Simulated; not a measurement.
# WSe2: response to strain, part 2 of 2

Aim: deform WSe2 (zz strain of -3 %) and compute stress, forces and field gradients with LAPW, PAW and all-electron datasets made for the crystal.

DFT PBEsol; a database cell (COD). «Crystal datasets» are all-electron PAW datasets made for this crystal. Earlier steps stand in the parts before.

## 5. All-electron PAW on datasets made for the crystal

File input.yaml:

```yaml
crystal:
  lattice:
    - [3.2899984505, 0.0, 0.0]
    - [-1.6449992252, 2.8492222365, 0.0]
    - [0.0, 0.0, 12.5809]
  atoms:
    - { symbol: W, position: [0.3333333333, 0.6666666667, 0.25] }
    - { symbol: W, position: [0.6666666667, 0.3333333333, 0.75] }
    - { symbol: Se, position: [0.3333333333, 0.6666666667, 0.621] }
    - { symbol: Se, position: [0.6666666667, 0.3333333333, 0.121] }
    - { symbol: Se, position: [0.3333333333, 0.6666666667, 0.879] }
    - { symbol: Se, position: [0.6666666667, 0.3333333333, 0.379] }
kpoints:
  mp_grid: { grid: [11, 11, 3] }
scf:
  occupations: { method: fermi_dirac, width: 0.08 }
hamiltonian:
  xc: pbesol
  pseudopotentials: { kind: all_electron, datasets: crystal }
output:
  forces: true
  stress: true
  eigenvalues: true
  efg: { contact_densities: true }
```

Run with:

```console
$ dft run input.yaml --threads 2 --pin off --max-ram 8192MiB --backend cpu --events-out ev --progress --plain --runs-dir out
```

Standard output:

```text
hamiltonian.pseudopotentials.datasets: crystal makes datasets for this crystal and solves the spheres of its atoms anew in each pass: cutoff 300.0 eV, the density's 1200.0 eV; for an error of 0.50 meV an atom under PBE, 3.0 meV for the cell; an energy difference from a run of another recipe may be off by several times the error for the cell, under r2SCAN by more, where some 0.1 meV an atom stays at smaller errors; Se in spheres of 1.122 Å, 6 of its electrons in bands, 10 on its site; W in spheres of 1.376 Å, 6 of its electrons in bands, 22 on its site; only band paths and densities of states list, in semicore columns, the levels of the semicore shells that are solved separately: 3d of Se, 4f of W, 5s of W, 5p of W
band count auto-derived: 29 (N_el = 36.0; filled up to band 18; 24 by the electrons, moments and atoms)
W: output.efg is read without spin–orbit coupling, which moves field gradients at and beside such atoms by some per cent and up to a factor of two; PAW files take it under magnetization.noncollinear and magnetization.spin_orbit
Engine: dft
Pseudopotentials: kind: all_electron
Pseudopotential: W, paw, valence charge 28, recommended cutoff 300 eV (normal), Koelling and Harmon's equation, gaussian nucleus
Pseudopotential: Se, paw, valence charge 16, recommended cutoff 300 eV (normal), Koelling and Harmon's equation, gaussian nucleus
Functional definition: PBEsol
  exchange = pbesol_x
  correlation = pbesol_c
Crystal: 6 atoms, lattice volume = 117.933 Å³
Basis set: ecut = 300 eV, 1403 PW (Γ), exchange–correlation on 40×40×144 points (8 copies of the dense FFT grid, shifted against one another)
Bands: 29, of which v1, the nominal top of the filled ones, is band 18 counted from 1 (17 counted from 0)
Symmetry: 24 space group operations
Space group: P63/mmc (ITA 194), of the structure as read, at distance tolerance 4.9e-5 Å
k-points: 32 of 363
Non-local potential: W, projectors of the file, l = 0: 1, l = 1: 1, l = 2: 2
Non-local potential: Se, projectors of the file, l = 0: 1, l = 1: 1
PAW form: soft (Blöchl's): semilocal exchange-correlation on the pseudo side does not see the compensation charge
PAW one-centre angular grid: W, 590 points (default); XC on its mesh's 1823 points in the sphere
PAW one-centre angular grid: Se, 110 points (default); XC on its mesh's 1835 points in the sphere
Initial density: superposition of atomic densities (neutral atoms: chi_scale 0, normalization atom)
Initial wavefunctions: pseudopotential atomic-orbital guess
Functional: x = pbesol(κ = 0.804, μ = 0.12345679012345678), c = pbesol(β = 0.046)
iter 1 solved again at ethr=2.09e-2 eV; its pass at ethr=1.00e-1 eV (dr2=7.51e0 eV) is discarded
SCF iter   1: F=—  HF=-1142476.704381 eV  |F-HF|=—  |Δ(HF+E_count)|=         —  Δρ=7.10e-2  dr2=8.37e0  ethr=2.09e-2  ⟨swp⟩=2.3  Hψ=5284  notcnv=0
preconditioner: auto → none  [insulator: Δε(μ)=0.746 eV  Ē_g=10.032 eV  σ=0.080 eV  W_gap=0.98  n_scr=14 (ndim 8)  ℏωp=20.5 eV  f_vac=0.000  D(μ)=0.00/eV (n_scr^D=0)  ε∞_Penn≈5.2]
SCF iter   2: F=—  HF=-1142476.499067 eV  |F-HF|=—  |Δ(HF+E_count)|=   2.05e-1  Δρ=5.16e-2  dr2=1.15e1  ethr=2.09e-2  ⟨swp⟩=3.3  Hψ=2661  notcnv=0
SCF iter   3: F=—  HF=-1142475.280463 eV  |F-HF|=—  |Δ(HF+E_count)|=    1.22e0  Δρ=3.30e-2  dr2=3.59e0  ethr=2.09e-2  ⟨swp⟩=3.3  Hψ=2425  notcnv=0  defer=1
SCF iter   4: F=—  HF=-1142474.761989 eV  |F-HF|=—  |Δ(HF+E_count)|=   5.18e-1  Δρ=1.38e-2  dr2=4.30e-1  ethr=9.96e-3  ⟨swp⟩=2.0  Hψ=1857  notcnv=0
iter 5 solved again at ethr=1.06e-5 eV; its pass at ethr=1.19e-3 eV (dr2=3.82e-3 eV) is discarded
SCF iter   5: F=—  HF=-1142474.692038 eV  |F-HF|=—  |Δ(HF+E_count)|=   7.00e-2  Δρ=1.78e-3  dr2=3.62e-3  ethr=1.06e-5  ⟨swp⟩=3.1  Hψ=4293  notcnv=0  defer=2
SCF iter   6: F=—  HF=-1142474.690375 eV  |F-HF|=—  |Δ(HF+E_count)|=   1.66e-3  Δρ=4.69e-4  dr2=1.04e-4  ethr=1.01e-5  ⟨swp⟩=2.0  Hψ=1517  notcnv=0  defer=1
SCF iter   7: F=—  HF=-1142474.690116 eV  |F-HF|=—  |Δ(HF+E_count)|=   2.59e-4  Δρ=2.04e-4  dr2=8.91e-5  ethr=2.88e-7  ⟨swp⟩=3.0  Hψ=2531  notcnv=0
SCF iter   8: F=—  HF=-1142474.690098 eV  |F-HF|=—  |Δ(HF+E_count)|=   1.75e-5  Δρ=2.52e-5  dr2=9.33e-7  ethr=2.48e-7  ⟨swp⟩=2.1  Hψ=1525  notcnv=0
SCF iter   9: F=—  HF=-1142474.690097 eV  |F-HF|=—  |Δ(HF+E_count)|=   7.92e-7  Δρ=6.17e-6  dr2=1.59e-7  ethr=2.59e-9  ⟨swp⟩=3.9  Hψ=2109  notcnv=0
SCF iter  10: F=-1142474.690097 eV  HF=-1142474.690097 eV  |F-HF|=2.63e-8  |Δ(HF+E_count)|=   3.70e-8  Δρ=2.87e-6  dr2=3.05e-8  ethr=4.41e-10  ⟨swp⟩=2.0  Hψ=1518  notcnv=0  defer=1
SCF 1 converged in 10 iterations: F = -1142474.690092 eV  dr2 = 3.05e-8
  Residual-converged pass: ⟨swp⟩=3.4  Hψ=2046  notcnv=0  max |occ|·‖R‖ = 6.6e-6 eV (tolerance 6.7e-6 eV)  dr2=2.86e-8  dr2_onsite=1.22e-8  max |Δocc| = 6.6e-9
SCF converged after 10 iterations
Free energy (F): -1142474.690092 eV
Harris-Foulkes:  -1142474.690092 eV  (|F-HF|=2.63e-8)
Internal energy: -1142474.689898 eV  (E = F + TS)
E sigma→0 (E₀):  -1142474.689995 eV
Entropy (-TS):   -0.000194 eV (-0.032 meV/atom)
Past the cutoff: the bands carry plane waves up to 1.75 times it, of which those up to 1.5 times it add -0.000081 eV an atom, each by itself; the spheres take 0.000050 eV an atom off the energy for waves past 1.75 times it
By the cutoff:   a pressure is off by up to 0.005 GPa (1.2 times the spheres' own share and the shells' term, over an atom's volume, and 0.004 GPa: a bound that held against runs at twice the plane waves)
Past the cutoffs: a stress includes 0.0040 GPa for waves and charges beyond them, in addition to the slope of what the spheres take
In the spheres:  the bands' charges fall short by 2.9e-7 e at most (sound up to 1e-3), those of shells solved beside the bands by 1.5e-6 e (sound up to 5e-4)
Fermi energy:    16.172386 eV
--- Per-component energies (eV) ---
  The terms above E_closure are by the made datasets' own strengths, without shells solved beside the bands.
--- Forces (eV/Å), atoms counted from 1 ---
  atom   1  W      0.00000000     0.00000000     0.00000000
  atom   2  W     -0.00000000    -0.00000000    -0.00000000
  atom   3  Se     0.00000000     0.00000000    -0.75993754
  atom   4  Se    -0.00000000    -0.00000000    -0.75993754
  atom   5  Se     0.00000000     0.00000000     0.75993754
  atom   6  Se     0.00000000    -0.00000000     0.75993754
  max |Σ_I F_I| component: 1.39e-17 eV/Å
--- Stress (GPa, compression-positive) ---
        1.631580       0.000000       0.000000
        0.000000       1.631580      -0.000000
        0.000000      -0.000000       8.345562
  P = ⅓ Tr σ = 3.8696 GPa (38.696 kbar)
  It holds what live shells' own plane waves past their cutoff add
--- PAW observables at the nuclei: V_zz in 10²¹ V/m², potentials from the cell's mean, atoms counted from 1 ---
  atom   1  W  V_zz =   -19.688915   η = -0.0000   by run symmetry: allowed
            electrostatic potential = -14804.999901 V   contact ρ = 8806379.856784 e/Å³
  atom   2  W  V_zz =   -19.688915   η = 0.0000   by run symmetry: allowed
            electrostatic potential = -14804.999901 V   contact ρ = 8806379.856784 e/Å³
  atom   3  Se V_zz =    -9.486431   η = 0.0000   by run symmetry: allowed
            electrostatic potential = -4714.439472 V   contact ρ = 262469.570806 e/Å³
  atom   4  Se V_zz =    -9.486431   η = 0.0000   by run symmetry: allowed
            electrostatic potential = -4714.439472 V   contact ρ = 262469.570806 e/Å³
  atom   5  Se V_zz =    -9.486431   η = 0.0000   by run symmetry: allowed
            electrostatic potential = -4714.439472 V   contact ρ = 262469.570806 e/Å³
  atom   6  Se V_zz =    -9.486431   η = 0.0000   by run symmetry: allowed
            electrostatic potential = -4714.439472 V   contact ρ = 262469.570806 e/Å³
--- Band table (eV; the first three rows and the last of 32) ---
  k-point 0: bands = ["0.1103", "0.3994", "1.4408", "1.9513", "8.2724", "9.5523", "11.9931", "12.6492", "12.6492", "12.6700", "12.6700", "13.8429", "13.8429", "13.9115", "13.9115", "14.6120", "14.8862", "15.8281", "18.2660", "18.2660", "18.3162", "18.3162", "18.4473", "18.4473", "18.7150", "18.7150"]
  k-point 1: bands = ["0.1680", "0.3081", "1.5842", "1.8349", "8.5227", "9.1303", "12.5874", "12.6542", "12.6542", "12.6646", "12.6646", "13.7000", "13.8600", "13.8600", "13.8943", "13.8943", "15.4410", "15.7478", "18.2678", "18.2678", "18.2858", "18.2858", "18.5313", "18.5313", "18.6581", "18.6581"]
  k-point 2: bands = ["0.2383", "0.5264", "1.5073", "2.0020", "8.4316", "9.7085", "11.8350", "12.2741", "12.3115", "12.7687", "12.7996", "13.3754", "13.6269", "13.7045", "13.8925", "14.6291", "14.9867", "15.5619", "18.0373", "18.1009", "18.1119", "18.2555", "18.3156", "18.4648", "18.5616", "18.5818"]
  k-point 31: bands = ["2.5522", "2.5754", "2.7407", "2.7633", "9.5803", "9.6105", "9.6856", "9.7557", "10.8672", "10.8961", "11.2178", "11.3237", "12.0354", "12.1439", "12.9916", "13.1428", "15.0374", "15.1801", "16.9088", "16.9114", "17.9102", "18.5322", "18.7365", "18.8763", "20.0042", "20.2652"]
```

Wall time 21 s (2 threads of Intel Xeon Platinum 8488C (Sapphire Rapids), shared host); peak memory 1.1 GiB.

In short: pressure 3.87 GPa; gap on the k mesh 0.80 eV (an odd mesh misses the zone boundary); largest force 0.760 eV/Å; Vzz W1 -19.69 (η = 0.00), Se3 -9.49 (η = 0.00) (10²¹ V/m²).

## 6. Side by side

Stress (GPa, compression positive):

```
          method    xx    yy    zz    yz    xz    xy
            LAPW  1.63  1.63  8.35  0.00  0.00  0.00
             PAW  1.59  1.59  8.32  0.00  0.00  0.00
crystal datasets  1.63  1.63  8.35  0.00  0.00  0.00
```

Forces (eV/Å):

```
atom  LAPW x  LAPW y  LAPW z  PAW x  PAW y   PAW z  crystal datasets x  crystal datasets y  crystal datasets z
  W1   0.000   0.000   0.000  0.000  0.000   0.000               0.000               0.000               0.000
  W2   0.000   0.000   0.000  0.000  0.000   0.000               0.000               0.000               0.000
 Se3   0.000   0.000  -0.760  0.000  0.000  -0.757               0.000               0.000              -0.760
 Se4   0.000   0.000  -0.760  0.000  0.000  -0.757               0.000               0.000              -0.760
 Se5   0.000   0.000   0.760  0.000  0.000   0.757               0.000               0.000               0.760
 Se6   0.000   0.000   0.760  0.000  0.000   0.757               0.000               0.000               0.760
```

| method | pressure (GPa) | gap on the k mesh (eV) | largest force (eV/Å) | Vzz W1 (10²¹ V/m²) | Vzz Se3 (10²¹ V/m²) | SCF cycles, all passes |
| --- | --- | --- | --- | --- | --- | --- |
| LAPW | 3.87 | 0.80 | 0.760 | – | – | 10 |
| PAW | 3.84 | 0.80 | 0.757 | -20.09 | -9.37 | 7 |
| crystal datasets | 3.87 | 0.80 | 0.760 | -19.69 | -9.49 | 10 |

## 7. What came out

What follows sums up all 2 parts.

| quantity | value |
| --- | --- |
| pressure | LAPW 3.87, PAW 3.84, crystal datasets 3.87 GPa |
| largest shear or deviatoric stress (LAPW) | 4.48 GPa |

What this shows: The largest part of the stress beyond the pressure is 4.48 GPa in size, in the zz component; the atoms are carried along and not relaxed. No run of the undeformed cell stands beside it, so the pressure holds what the given cell had before the change. PAW: stress within 0.04 GPa of LAPW, forces within 3 meV/Å. Crystal datasets: stress within 0.01 GPa of LAPW, forces within 1 meV/Å. Spin-orbit coupling is left out, though the cell holds W; in elements this heavy it can shift bands and gaps by tenths of an eV.
